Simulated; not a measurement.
Molecular dynamics of TiNi

The input (input.yaml):

```yaml
accuracy: low
crystal:
  lattice:
    - [-3.036204, -4.303909, 0.0]
    - [3.036204, -4.303909, 0.0]
    - [-1.317842, 0.0, 9.645521]
  atoms:
    - { symbol: Ti, position: [0.8338, 0.4162, 0.3918] }
    - { symbol: Ti, position: [0.1662, 0.5838, 0.1082] }
    - { symbol: Ni, position: [0.6436, 0.6064, 0.1624] }
    - { symbol: Ni, position: [0.3564, 0.3936, 0.3376] }
    - { symbol: Ti, position: [0.8338, 0.4162, 0.8918] }
    - { symbol: Ti, position: [0.1662, 0.5838, 0.6082] }
    - { symbol: Ni, position: [0.6436, 0.6064, 0.6624] }
    - { symbol: Ni, position: [0.3564, 0.3936, 0.8376] }
    - { symbol: Ti, position: [0.3338, 0.9162, 0.3918] }
    - { symbol: Ti, position: [0.6662, 0.0838, 0.1082] }
    - { symbol: Ni, position: [0.1436, 0.1064, 0.1624] }
    - { symbol: Ni, position: [0.8564, 0.8936, 0.3376] }
    - { symbol: Ti, position: [0.3338, 0.9162, 0.8918] }
    - { symbol: Ti, position: [0.6662, 0.0838, 0.6082] }
    - { symbol: Ni, position: [0.1436, 0.1064, 0.6624] }
    - { symbol: Ni, position: [0.8564, 0.8936, 0.8376] }
basis:
  ecutwfc: 420.0
kpoints:
  mp_grid: { grid: [2, 2, 1] }
hamiltonian:
  xc: pbe
scf:
  occupations: { method: fermi_dirac, width: 0.17 }
  lower_state_search: "off"
md:
  timestep: 4.5
  n_steps: 200
  ensemble: nvt_langevin
  temperature: 2000.0
  initial_velocities: maxwell_boltzmann
  seed: 283319
  friction: 0.02
```

Launched with:

```bash
$ dft run input.yaml --threads 2 --pin off --max-ram 5120MiB --backend cpu --events-out ev --progress --plain --runs-dir out
```

It starts from an unrelaxed structure (largest force component 0.33 eV/Å).

Output, in part (step lines):

```
md step     0: t =     0.00 fs  T =  1875.0 K  F+E_penalty+E_count = -66720.15911849 eV  E_kin = 3.877800 eV  (8 SCF iters)
md step     1: t =     4.50 fs  T =  1680.6 K  F+E_penalty+E_count = -66720.14483426 eV  E_kin = 3.475810 eV  (9 SCF iters)
md step     2: t =     9.00 fs  T =  1726.4 K  F+E_penalty+E_count = -66720.05788560 eV  E_kin = 3.570528 eV  (9 SCF iters)
md step     3: t =    13.50 fs  T =  1653.9 K  F+E_penalty+E_count = -66719.91137564 eV  E_kin = 3.420524 eV  (9 SCF iters)
md step     4: t =    18.00 fs  T =  1797.4 K  F+E_penalty+E_count = -66719.70808556 eV  E_kin = 3.717412 eV  (10 SCF iters)
md step     5: t =    22.50 fs  T =  1443.3 K  F+E_penalty+E_count = -66719.45995064 eV  E_kin = 2.984895 eV  (8 SCF iters)
md step     6: t =    27.00 fs  T =  1398.5 K  F+E_penalty+E_count = -66719.20474115 eV  E_kin = 2.892316 eV  (8 SCF iters)
md step     7: t =    31.50 fs  T =  1618.0 K  F+E_penalty+E_count = -66718.89878218 eV  E_kin = 3.346266 eV  (8 SCF iters)
[... lines left out ...]
md step   199: t =   895.50 fs  T =  2550.2 K  F+E_penalty+E_count = -66716.81697706 eV  E_kin = 5.274236 eV  (8 SCF iters)
md step   200: t =   900.00 fs  T =  2434.6 K  F+E_penalty+E_count = -66716.87257536 eV  E_kin = 5.035163 eV  (10 SCF iters)
```

The steps, from the saved trajectory:

| time (fs) | T (K) | potential energy less start (eV) |
| --- | --- | --- |
| 0 | 1875 | 0.000 |
| 27 | 1398 | 0.954 |
| 54 | 1430 | 2.213 |
| 81 | 2101 | 2.230 |
| 108 | 1621 | 1.847 |
| 135 | 1428 | 2.423 |
| 162 | 1207 | 2.712 |
| 189 | 2572 | 2.029 |
| 216 | 2163 | 2.828 |
| 243 | 1433 | 4.854 |
| 270 | 2182 | 3.467 |
| 297 | 2517 | 3.048 |
| 324 | 1857 | 4.001 |
| 351 | 1543 | 3.451 |
| 378 | 2450 | 3.049 |
| 405 | 1355 | 3.919 |
| 432 | 2353 | 2.865 |
| 459 | 2084 | 2.319 |
| 486 | 1267 | 3.272 |
| 513 | 2145 | 3.134 |
| 540 | 1894 | 2.903 |
| 567 | 2609 | 3.686 |
| 594 | 1797 | 4.498 |
| 621 | 1764 | 4.577 |
| 648 | 1705 | 4.561 |
| 675 | 2013 | 3.358 |
| 702 | 2568 | 3.850 |
| 729 | 1954 | 5.694 |
| 756 | 3039 | 4.416 |
| 783 | 1984 | 5.531 |
| 810 | 2168 | 4.524 |
| 837 | 2602 | 4.572 |
| 864 | 2109 | 4.973 |
| 891 | 2405 | 3.502 |

All steps were run. A run of 0.9 ps of so small a system gives no equilibrium averages. Spin polarisation was left off. Limits of this set-up: coarse k mesh, magnetic elements without spin, low accuracy level.

Mean squared displacements from the first frame to the last, about the centre of mass: Ti 0.33 Å², Ni 0.53 Å².

Last frame:

```xyz
16
Lattice="-3.0362 -4.3039 0.0000 3.0362 -4.3039 0.0000 -1.3178 0.0000 9.6455" Properties=species:S:1:pos:R:3
Ti -2.280 -5.060 4.178
Ti 1.392 -2.954 1.802
Ni -0.167 -5.304 1.169
Ni -0.865 -2.612 4.152
Ti -1.884 -4.691 8.414
Ti 0.657 -2.519 6.748
Ni -0.459 -4.476 6.280
Ni -0.904 -2.566 9.090
Ti 0.722 -5.242 4.009
Ti -1.805 -3.332 1.715
Ni -0.401 -0.931 2.394
Ni -1.057 -7.522 4.041
Ti 1.152 -4.831 9.280
Ti -2.528 -2.905 6.391
Ni -1.026 -0.247 6.486
Ni -0.824 -7.214 9.073
```

The run took 8.9 min on 2 threads of Intel(R) Xeon(R) Platinum 8488C (Sapphire Rapids) (shared host), peak memory 0.91 GiB.
